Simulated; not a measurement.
# WC: stress in a strained cell

Aim: deform WC (z strained by -1 % at fixed volume) and compute stress, forces and field gradients with LAPW, PAW and all-electron datasets made for the crystal.

Method: DFT PBE, scalar-relativistic.

2 further runs of the same task are left out: 2 that didn't finish. Runs told in other sessions of the task aren't counted.

## (1) The structure to begin with

It takes space group P-6m2 (No. 187, hexagonal). Conventional cell: a = 2.901 Å, b = 2.901 Å, c = 2.829 Å, α = 90.00°, β = 90.00°, γ = 120.00°. W (site symmetry -6m2) has 6 C at 2.19 Å in its first shell of neighbours. C (site symmetry -6m2) has 6 W at 2.19 Å in its first shell of neighbours.

As a file:

```
CELL_PARAMETERS angstrom
2.90050 0.00000 0.00000
-1.45025 2.51191 0.00000
0.00000 0.00000 2.82900
ATOMIC_POSITIONS crystal
W 0.00000 0.00000 0.00000
C 0.66667 0.33333 0.50000
```

Atoms are numbered in the order of the input: W1, C2.

## (2) After the deformation

Space group P-6m2 before, P-6m2 after.

## (3) All-electron LAPW

input.yaml reads:

```yaml
crystal:
  lattice:
    - [2.9151136265, 0.0, 0.0]
    - [-1.4575568133, 2.5245624555, 0.0]
    - [0.0, 0.0, 2.80071]
  atoms:
    - { symbol: W, position: [0.0, 0.0, 0.0] }
    - { symbol: C, position: [0.6666666667, 0.3333333333, 0.5] }
kpoints:
  mp_grid: { grid: [13, 13, 12] }
scf:
  occupations: { method: fermi_dirac, width: 0.05 }
hamiltonian:
  xc: pbe
  pseudopotentials: { kind: all_electron, lapw: { basis_error: 0.001 } }
output:
  forces: true
  stress: true
  eigenvalues: true
```

Command:

```console
dft run input.yaml --threads 1 --pin off --max-ram 2048MiB --backend cpu --events-out ev --progress --plain --runs-dir out
```

The log of the run, cut to the lines that bear on the results:

```text
LAPW: plane waves up to 9.410 Å⁻¹, error target 1.0e-3 eV per atom; small_component_spin mean_spin; C in spheres of 0.902 Å, 6 of its electrons in bands, Dirac shells []; W in spheres of 1.288 Å, 44 of its electrons in bands, Dirac shells []
[...]
Pseudopotentials: kind: all_electron
Pseudopotential: W, LAPW, valence charge 44, Koelling and Harmon's equation, gaussian nucleus
Pseudopotential: C, LAPW, valence charge 6, Koelling and Harmon's equation, gaussian nucleus
Functional definition: PBE
[...]
Crystal: 2 atoms, lattice volume = 20.612 Å³
Basis set: ecut = 337.38605738946706 eV, 291 PW (Γ), exchange–correlation at level 2
Bands: 30, of which v1, the nominal top of the filled ones, is band 25 counted from 1 (24 counted from 0)
Symmetry: 12 space group operations
Space group: P-6m2 (ITA 187), of the structure as read, at distance tolerance 2.7e-5 Å
k-points: 147 of 2028 (time reversal used)
[...]
SCF iter   1: F=—  HF=-440240.909196 eV  |F-HF|=—  |Δ(HF+E_count)|=         —  Δρ=1.28e-1  dr2=4.05e0  ethr=8.10e-3  ⟨swp⟩=2.0  Hψ=27292  notcnv=0
[...]
the basis was enlarged: its passes take 874.4 KiB over the memory plan, 1 of 1 planned eigensolver slots
[...]
SCF iter   8: F=-440239.358304 eV  HF=-440239.358304 eV  |F-HF|=1.16e-9  |Δ(HF+E_count)|=   6.58e-9  Δρ=4.57e-6  dr2=2.28e-9  ethr=3.47e-10  ⟨swp⟩=2.9  Hψ=13162  notcnv=0
[...]
SCF converged after 8 iterations
Free energy (F): -440239.358304 eV
[...]
E sigma→0 (E₀):  -440239.357092 eV
Entropy (-TS):   -0.002424 eV (-1.212 meV/atom)
Fermi energy:    25.880816 eV
[...]
--- Forces (eV/Å), atoms counted from 1 ---
  atom   1  W     -0.00000000     0.00000000     0.00000000
  atom   2  C     -0.00000000    -0.00000000     0.00000000
[...]
--- Stress (GPa, compression-positive) ---
        5.301564      -0.000000      -0.000000
        0.000000       5.301564      -0.000000
       -0.000000      -0.000000      16.877354
  P = ⅓ Tr σ = 9.1602 GPa (91.602 kbar)
--- Band table (eV; the first three rows and the last of 147) ---
[...]
```

Wall time 48 s (1 thread of Arm Neoverse V2, shared host); peak memory 0.47 GiB.

In short: pressure 9.16 GPa; no gap.

## (4) PAW on the default files

Edit input.yaml of step 3 so:

```diff
@@ -14,3 +14,3 @@
   xc: pbe
-  pseudopotentials: { kind: all_electron, lapw: { basis_error: 0.001 } }
+  pseudopotentials: { kind: paw }
 output:
@@ -19 +19,2 @@
   eigenvalues: true
+  efg: { contact_densities: true }
```

Command:

```console
dft run input.yaml --threads 1 --pin off --max-ram 2048MiB --backend cpu --events-out ev --progress --plain --runs-dir out
```

The log of the run, cut to the lines that bear on the results:

```text
W: output.efg is read without spin–orbit coupling, which moves field gradients at and beside such atoms by some per cent and up to a factor of two; PAW files take it under magnetization.noncollinear and magnetization.spin_orbit
[...]
Pseudopotentials: kind: paw
Pseudopotential: W, paw, valence charge 14, recommended cutoff 420 eV (normal)
Pseudopotential: C, paw, valence charge 4, recommended cutoff 420 eV (normal)
[... 1 set-up line as earlier in the session ...]
[...]
Crystal: 2 atoms, lattice volume = 20.612 Å³
Basis set: ecut = 420 eV, 405 PW (Γ), exchange–correlation on 40×40×40 points (8 copies of the dense FFT grid, shifted against one another)
Bands: 13, of which v1, the nominal top of the filled ones, is band 9 counted from 1 (8 counted from 0)
[... 2 set-up lines as earlier in the session ...]
[...]
--- Forces (eV/Å), atoms counted from 1 ---
  atom   1  W     -0.00000000     0.00000000     0.00000000
  atom   2  C     -0.00000000     0.00000000     0.00000000
[...]
--- Stress (GPa, compression-positive) ---
        5.221450       0.000000      -0.000000
        0.000000       5.221450      -0.000000
       -0.000000      -0.000000      16.798243
  P = ⅓ Tr σ = 9.0804 GPa (90.804 kbar)
--- PAW observables at the nuclei: V_zz in 10²¹ V/m², potentials from the cell's mean, atoms counted from 1 ---
  atom   1  W  V_zz =   -17.245259   η = 0.0000   by run symmetry: allowed
            electrostatic potential = -14818.525868 V   contact ρ = 8822028.949643 e/Å³
  atom   2  C  V_zz =    +0.026296   η = 0.0000   by run symmetry: allowed
            electrostatic potential = -432.173082 V   contact ρ = 868.166528 e/Å³
--- Band table (eV; the first three rows and the last of 147) ---
  k-point 0: bands = ["-53.1614", "-17.1403", "-17.0957", "-17.0957", "6.2458", "16.4162", "17.2702", "17.2702", "20.9934", "24.0541", "24.0541", "26.4695", "26.4695"]
[...]
```

Wall time 4.5 s (1 thread of Arm Neoverse V2, shared host); peak memory 0.38 GiB.

Result: pressure 9.08 GPa; no gap; Vzz W1 -17.25 (η = 0.00), C2 0.03 (η = 0.00) (10²¹ V/m²).

## (5) Datasets made for this crystal

Edit input.yaml of step 4 so:

```diff
@@ -14,3 +14,3 @@
   xc: pbe
-  pseudopotentials: { kind: paw }
+  pseudopotentials: { kind: all_electron, datasets: crystal }
 output:
```

Command:

```console
dft run input.yaml --threads 1 --pin off --max-ram 2048MiB --backend cpu --events-out ev --progress --plain --runs-dir out
```

The log of the run, cut to the lines that bear on the results:

```text
[...]
band count auto-derived: 15 (N_el = 18.0; filled up to band 9; 13 by the electrons, moments and atoms)
W: output.efg is read without spin–orbit coupling, which moves field gradients at and beside such atoms by some per cent and up to a factor of two; PAW files take it under magnetization.noncollinear and magnetization.spin_orbit
[...]
[... 1 set-up line as earlier in the session ...]
Pseudopotential: W, paw, valence charge 28, recommended cutoff 340 eV (normal), Koelling and Harmon's equation, gaussian nucleus
Pseudopotential: C, paw, valence charge 4, recommended cutoff 340 eV (normal), Koelling and Harmon's equation, gaussian nucleus
[... 1 set-up line as earlier in the session ...]
[...]
Crystal: 2 atoms, lattice volume = 20.612 Å³
Basis set: ecut = 340 eV, 315 PW (Γ), exchange–correlation on 36×36×36 points (8 copies of the dense FFT grid, shifted against one another)
[...]
  atom   1  W     -0.00000000    -0.00000000     0.00000000
  atom   2  C     -0.00000000    -0.00000000     0.00000000
[...]
--- Stress (GPa, compression-positive) ---
        5.299527      -0.000000      -0.000000
        0.000000       5.299527      -0.000000
       -0.000000      -0.000000      16.872935
  P = ⅓ Tr σ = 9.1573 GPa (91.573 kbar)
  It holds what live shells' own plane waves past their cutoff add
--- PAW observables at the nuclei: V_zz in 10²¹ V/m², potentials from the cell's mean, atoms counted from 1 ---
  atom   1  W  V_zz =   -16.589636   η = 0.0000   by run symmetry: allowed
            electrostatic potential = -14818.382986 V   contact ρ = 8817690.551459 e/Å³
  atom   2  C  V_zz =    +0.005285   η = 0.0000   by run symmetry: allowed
            electrostatic potential = -432.199820 V   contact ρ = 868.313843 e/Å³
--- Band table (eV; the first three rows and the last of 147) ---
  k-point 0: bands = ["-48.0520", "-12.0359", "-11.9919", "-11.9919", "11.3612", "21.5323", "22.3872", "22.3872", "26.1086", "29.1719", "29.1719", "31.5827", "31.5827"]
[...]
```

It took 32 s on 1 thread of Arm Neoverse V2, shared host; peak memory 0.83 GiB.

In short: pressure 9.16 GPa; no gap; Vzz W1 -16.59 (η = 0.00), C2 0.01 (η = 0.00) (10²¹ V/m²).

## (6) Side by side

Stress (GPa, compression positive):

```
          method    xx    yy     zz    yz    xz    xy
            LAPW  5.30  5.30  16.88  0.00  0.00  0.00
             PAW  5.22  5.22  16.80  0.00  0.00  0.00
crystal datasets  5.30  5.30  16.87  0.00  0.00  0.00
```

| method | pressure (GPa) | Vzz W1 (10²¹ V/m²) | Vzz C2 (10²¹ V/m²) | SCF cycles, by the record's count | time |
| --- | --- | --- | --- | --- | --- |
| LAPW | 9.16 | – | – | 8 | 48 s |
| PAW | 9.08 | -17.25 | 0.03 | 6 | 4.5 s |
| crystal datasets | 9.16 | -16.59 | 0.01 | 10 | 32 s |

## (7) Results

| quantity | value |
| --- | --- |
| pressure | LAPW 9.16, PAW 9.08, crystal datasets 9.16 GPa |
| largest shear or deviatoric stress (LAPW) | 7.72 GPa |

What this shows: The largest part of the stress beyond the pressure is 7.72 GPa in size, in the zz component; the atoms are carried along and not relaxed. No run of the undeformed cell stands beside it, so pressure and stress hold what the given cell had before the change, as far as its symmetry allows. PAW: stress within 0.09 GPa of LAPW. Crystal datasets: stress within 0.01 GPa of LAPW. Spin-orbit coupling is left out, though the cell holds W; in elements this heavy it can shift bands and gaps by tenths of an eV.
